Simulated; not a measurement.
# C₅H₈BClO₃: one molecule under many settings, part 2 of 2

Gaussian basis; the settings change from run to run.

## 8. SVWN5/def2-TZVPD

Options: coordinates scaled by 0.92, high accuracy.

The input, in.yaml:

```yaml
crystal:
  periodic: [false, false, false]
  atoms:
    - {symbol: C, position_ang: [1.372667, -1.924141, -0.702783]}
    - {symbol: C, position_ang: [0.727038, -0.826308, -0.211747]}
    - {symbol: C, position_ang: [-0.246056, -0.267109, -0.820962]}
    - {symbol: C, position_ang: [-0.909881, 0.629693, -0.199834]}
    - {symbol: C, position_ang: [-2.079624, 1.146207, -0.677468]}
    - {symbol: O, position_ang: [-0.560546, 1.046727, 0.845371]}
    - {symbol: B, position_ang: [0.735718, 0.819152, 1.317045]}
    - {symbol: O, position_ang: [0.796089, 0.876605, 2.589033]}
    - {symbol: Cl, position_ang: [1.749747, 1.965135, 0.580337]}
    - {symbol: O, position_ang: [1.108983, -0.438314, 0.833227]}
    - {symbol: H, position_ang: [0.931123, -2.284946, -1.525587]}
    - {symbol: H, position_ang: [1.415353, -2.634762, 0.005938]}
    - {symbol: H, position_ang: [2.321123, -1.665177, -0.917625]}
    - {symbol: H, position_ang: [-0.556501, -0.608943, -1.699531]}
    - {symbol: H, position_ang: [-1.935603, 2.120378, -0.884669]}
    - {symbol: H, position_ang: [-2.392306, 0.672589, -1.502098]}
    - {symbol: H, position_ang: [-2.784919, 1.098639, 0.036225]}
    - {symbol: H, position_ang: [0.273096, 0.285155, 2.982600]}
basis:
  gaussian: {orbitals: def2-TZVPD}
hamiltonian: {xc: {name: SVWN5}}
accuracy: high
output: {forces: true}
```

Run with:

```console
dft run in.yaml --threads 4 --pin off --events-out ev --progress --plain --max-ram 66560MiB --backend cuda --devices 0, --max-vram 37GiB
```

The log of the run, shortened:

```text
Functional definition: SVWN5
  name "SVWN5"
  cite "Dirac, Proc. Camb. Phil. Soc. 26, 376 (1930) doi:10.1017/S0305004100016108"
  cite "Slater, Phys. Rev. 81, 385 (1951) doi:10.1103/PhysRev.81.385"
  cite "Vosko, Wilk & Nusair, Can. J. Phys. 58, 1200 (1980) doi:10.1139/p80-159"
[...]
7305 factors; integrals over basis functions are off by at most 3.2e-8 eV
[...]
mean field -24520.76540827 eV, -901.1215079822 hartree, gradient 4.3e-8 eV, S^2 0.000000; 0 other end points of the search recorded, 0 dependent functions left out
[...]
reference -24520.76541476 eV, -901.1215082208 hartree; 42, 42 occupied and 418, 418 virtual orbitals, 7305 factors
Total energy: -24520.76541476 eV, -901.1215082208 hartree
Atom 0 at     1.372667    -1.924141    -0.702783 Å, force    -0.050190    -0.742371    -0.632579 eV/Å
[...]
Atom 8 at     1.749747     1.965135     0.580337 Å, force     2.575211     2.910126    -1.834070 eV/Å
Atom 9 at     1.108983    -0.438314     0.833227 Å, force     3.804142    -0.107394     6.722980 eV/Å
Atom 10 at     0.931123    -2.284946    -1.525587 Å, force    -1.691631    -1.618356    -3.427529 eV/Å
Atom 11 at     1.415353    -2.634762     0.005938 Å, force     0.295923    -2.964877     2.823075 eV/Å
Atom 12 at     2.321123    -1.665177    -0.917625 Å, force     3.875552     0.931071    -0.871933 eV/Å
Atom 13 at    -0.556501    -0.608943    -1.699531 Å, force    -1.360179    -1.497438    -3.880544 eV/Å
Atom 14 at    -1.935603     2.120378    -0.884669 Å, force     0.462580     3.968013    -0.840432 eV/Å
Atom 15 at    -2.392306     0.672589    -1.502098 Å, force    -1.435008    -1.840532    -3.434002 eV/Å
Atom 16 at    -2.784919     1.098639     0.036225 Å, force    -2.958440    -0.080163     2.845851 eV/Å
Atom 17 at     0.273096     0.285155     2.982600 Å, force    -3.419136    -3.870964     3.102260 eV/Å
Dipole moment:    -0.771747    -0.862459    -0.649371 e Å
```

Wall time 13 s (1 × H100 (card shared with other runs) with 4 threads of AMD EPYC 7R13, shared host); peak host memory 1.8 GiB.

Largest force 7.725 eV/Å, dipole 6.37 D.

## 9. rPW86-PBE/pcseg-2

Options: charge +1, multiplicity 2, restricted open-shell orbitals, atoms shaken by 0.15 Å, D3(BJ) dispersion, high accuracy.

The input, in.yaml:

```yaml
crystal:
  periodic: [false, false, false]
  atoms:
    - {symbol: C, position_ang: [1.477367, -2.117706, -0.911910]}
    - {symbol: C, position_ang: [0.817699, -1.154885, -0.243336]}
    - {symbol: C, position_ang: [-0.442514, -0.603801, -0.914373]}
    - {symbol: C, position_ang: [-1.174339, 0.892526, -0.131937]}
    - {symbol: C, position_ang: [-2.414691, 1.190178, -0.818324]}
    - {symbol: O, position_ang: [-0.519105, 1.291759, 0.897834]}
    - {symbol: B, position_ang: [0.850751, 0.742796, 1.233140]}
    - {symbol: O, position_ang: [0.785974, 0.800106, 3.257508]}
    - {symbol: Cl, position_ang: [1.969692, 2.225688, 0.479273]}
    - {symbol: O, position_ang: [1.351145, -0.589727, 0.790195]}
    - {symbol: H, position_ang: [1.098668, -2.347256, -1.750872]}
    - {symbol: H, position_ang: [1.425769, -2.836567, -0.038799]}
    - {symbol: H, position_ang: [2.489659, -1.783209, -0.905490]}
    - {symbol: H, position_ang: [-0.748129, -0.705575, -2.086004]}
    - {symbol: H, position_ang: [-1.925232, 2.342271, -0.956359]}
    - {symbol: H, position_ang: [-2.634429, 0.864693, -1.571701]}
    - {symbol: H, position_ang: [-3.318521, 1.162938, 0.433547]}
    - {symbol: H, position_ang: [0.123642, 0.384115, 3.435715]}
basis:
  gaussian: {orbitals: pcseg-2}
total_charge: 1
magnetization: {spin_polarized: false, initial_magnetization: 1}
hamiltonian: {xc: {name: rPW86-PBE}, dispersion: d3bj}
accuracy: high
```

Same command.

The log of the run, shortened:

```text
Functional definition: rPW86-PBE
  name "rPW86-PBE"
  cite "Murray, Lee & Langreth, J. Chem. Theory Comput. 5, 2754 (2009) doi:10.1021/ct900365q"
  cite "Perdew, Burke & Ernzerhof, Phys. Rev. Lett. 77, 3865 (1996) doi:10.1103/PhysRevLett.77.3865"
  parent pbe
[...]
7766 factors; integrals over basis functions are off by at most 1.2e-7 eV
[...]
mean field -24680.64525051 eV, -906.9969838142 hartree, gradient 4.4e-8 eV, S^2 0.750000; 16 other end points of the search recorded, 0 dependent functions left out
reference -24680.64527092 eV, -906.9969845640 hartree; 42, 41 occupied and 374, 375 virtual orbitals, 7766 factors
Total energy: -24681.15023188 eV, -907.0155415371 hartree
```

Run time: 34 s. Hardware: 1 × H100 (card shared with other runs) with 4 threads of AMD EPYC 7R13, shared host; peak host memory 2.3 GiB.

## 10. wB97/def2-TZVPP

Set apart from the defaults: atoms shaken by 0.08 Å, a grid of angular degree 23.

The input, in.yaml:

```yaml
crystal:
  periodic: [false, false, false]
  atoms:
    - {symbol: C, position_ang: [1.345959, -2.016061, -0.651556]}
    - {symbol: C, position_ang: [0.813247, -0.861379, -0.312733]}
    - {symbol: C, position_ang: [-0.368029, -0.397925, -0.864246]}
    - {symbol: C, position_ang: [-0.943184, 0.547852, -0.076394]}
    - {symbol: C, position_ang: [-2.338905, 1.331628, -0.743142]}
    - {symbol: O, position_ang: [-0.678068, 1.349284, 0.851207]}
    - {symbol: B, position_ang: [0.766622, 0.971473, 1.445218]}
    - {symbol: O, position_ang: [0.861897, 0.889825, 2.869718]}
    - {symbol: Cl, position_ang: [1.823648, 2.060954, 0.608827]}
    - {symbol: O, position_ang: [1.141948, -0.591745, 0.709804]}
    - {symbol: H, position_ang: [0.988212, -2.471330, -1.765073]}
    - {symbol: H, position_ang: [1.647648, -2.928573, -0.000789]}
    - {symbol: H, position_ang: [2.616656, -1.827046, -0.885821]}
    - {symbol: H, position_ang: [-0.646318, -0.647682, -1.839347]}
    - {symbol: H, position_ang: [-2.189972, 2.286781, -0.891036]}
    - {symbol: H, position_ang: [-2.687044, 0.599253, -1.590726]}
    - {symbol: H, position_ang: [-3.041205, 1.061370, -0.013702]}
    - {symbol: H, position_ang: [0.306860, 0.345103, 3.299716]}
basis:
  gaussian: {orbitals: def2-TZVPP, final_grid: {core_spheres: 8, valence_spheres: 7, degree: 23}}
hamiltonian: {xc: {name: wB97}}
output: {forces: true}
```

The command is unchanged.

The log of the run, shortened:

```text
Functional definition: wB97
  name "wB97"
  cite "Chai & Head-Gordon, J. Chem. Phys. 128, 084106 (2008) doi:10.1063/1.2834918"
  cite "Becke, J. Chem. Phys. 107, 8554 (1997) doi:10.1063/1.475007"
[...]
  # The coefficients of nought are those of the uniform gas.
[...]
      + integral(e_c_pw_opposite_spin*poly(b97_u_opposite, 1, cos1, cos2, cos3, cos4))
2288 factors; their error is unknown
673 factors; integrals over basis functions are off by at most 2.1e-5 eV
[...]
mean field -24656.27816097 eV, -906.1015097901 hartree, gradient 8.1e-5 eV, S^2 0.000000; 0 other end points of the search recorded, 0 dependent functions left out
[...]
reference -24656.27814707 eV, -906.1015092793 hartree; 42, 42 occupied and 391, 391 virtual orbitals, 2288 factors
Total energy: -24656.27814707 eV, -906.1015092793 hartree
[...]
Atom 8 at     1.823648     2.060954     0.608827 Å, force     1.415372     0.933253    -0.403086 eV/Å
Atom 9 at     1.141948    -0.591745     0.709804 Å, force     5.070953     8.360220    17.621331 eV/Å
Atom 10 at     0.988212    -2.471330    -1.765073 Å, force     0.858519     1.142091     3.197551 eV/Å
Atom 11 at     1.647648    -2.928573    -0.000789 Å, force    -1.679333     1.947794    -0.305731 eV/Å
Atom 12 at     2.616656    -1.827046    -0.885821 Å, force    -3.585811    -0.056933     0.321392 eV/Å
Atom 13 at    -0.646318    -0.647682    -1.839347 Å, force    -0.967714    -0.272018    -1.035612 eV/Å
Atom 14 at    -2.189972     2.286781    -0.891036 Å, force     0.851486     4.876888    -1.015742 eV/Å
Atom 15 at    -2.687044     0.599253    -1.590726 Å, force     0.730584     2.164883     0.816322 eV/Å
Atom 16 at    -3.041205     1.061370    -0.013702 Å, force    -1.322530     0.459822     1.405691 eV/Å
Atom 17 at     0.306860     0.345103     3.299716 Å, force    -3.035138    -2.878052     2.078344 eV/Å
Dipole moment:    -0.340587    -0.790169    -0.400303 e Å
```

It took 4.2 s on 1 × H100 (card shared with other runs) with 4 threads of AMD EPYC 7R13, shared host; peak host memory 0.98 GiB.

Largest force 20.152 eV/Å, dipole 4.56 D.

## 11. All runs side by side

| level | charge | multiplicity | geometry | functions | energy (eV) | time |
| --- | --- | --- | --- | --- | --- | --- |
| revPBE/6-31++G** | 0 | 1 | relaxed | 242 | -24655.072 | 4.6 s |
| B97M-V/6-31G | 0 | 3 | relaxed | 110 | -24647.139 | 69 s |
| B3LYP5/aug-pcseg-2 | 0 | 1 | relaxed, point charge | 648 | -24657.588 | 22 s |
| PBE0-DH/aug-cc-pVTZ | 0 | 1 | shaken | 648 | -24646.146 | 14 s |
| PBE0/ANO-RCC-VTZP | 0 | 3 | shaken | 416 | -24689.320 | 8 s |
| CCSD(T)/STO-3G | 0 | 1 | shaken | 62 | -24295.235 | 1.4 s |
| SVWN5/def2-TZVPD | 0 | 1 | scaled | 460 | -24520.765 | 13 s |
| rPW86-PBE/pcseg-2 | 1 | 2 | shaken | 416 | -24681.150 | 34 s |
| wB97/def2-TZVPP | 0 | 1 | shaken | 433 | -24656.278 | 4.2 s |

## 12. Outcome

This closing draws on all 2 parts.

```
quantity                  value
    runs                      9
quickest  CCSD(T)/STO-3G, 1.4 s
 slowest     B97M-V/6-31G, 69 s
```

**Reading.** The runs differ in state or geometry as well as level, so their energies can't be set against each other. Run time spans a factor of 49, from CCSD(T)/STO-3G to B97M-V/6-31G. The jobs differ in tasks and options as well as level. At the PBE0-D4/def2-TZVP geometry and in the same state, runs without warnings or point charges leave forces up to 1.39 eV/Å (revPBE/6-31++G**), against 20.2 eV/Å where the atoms were moved.
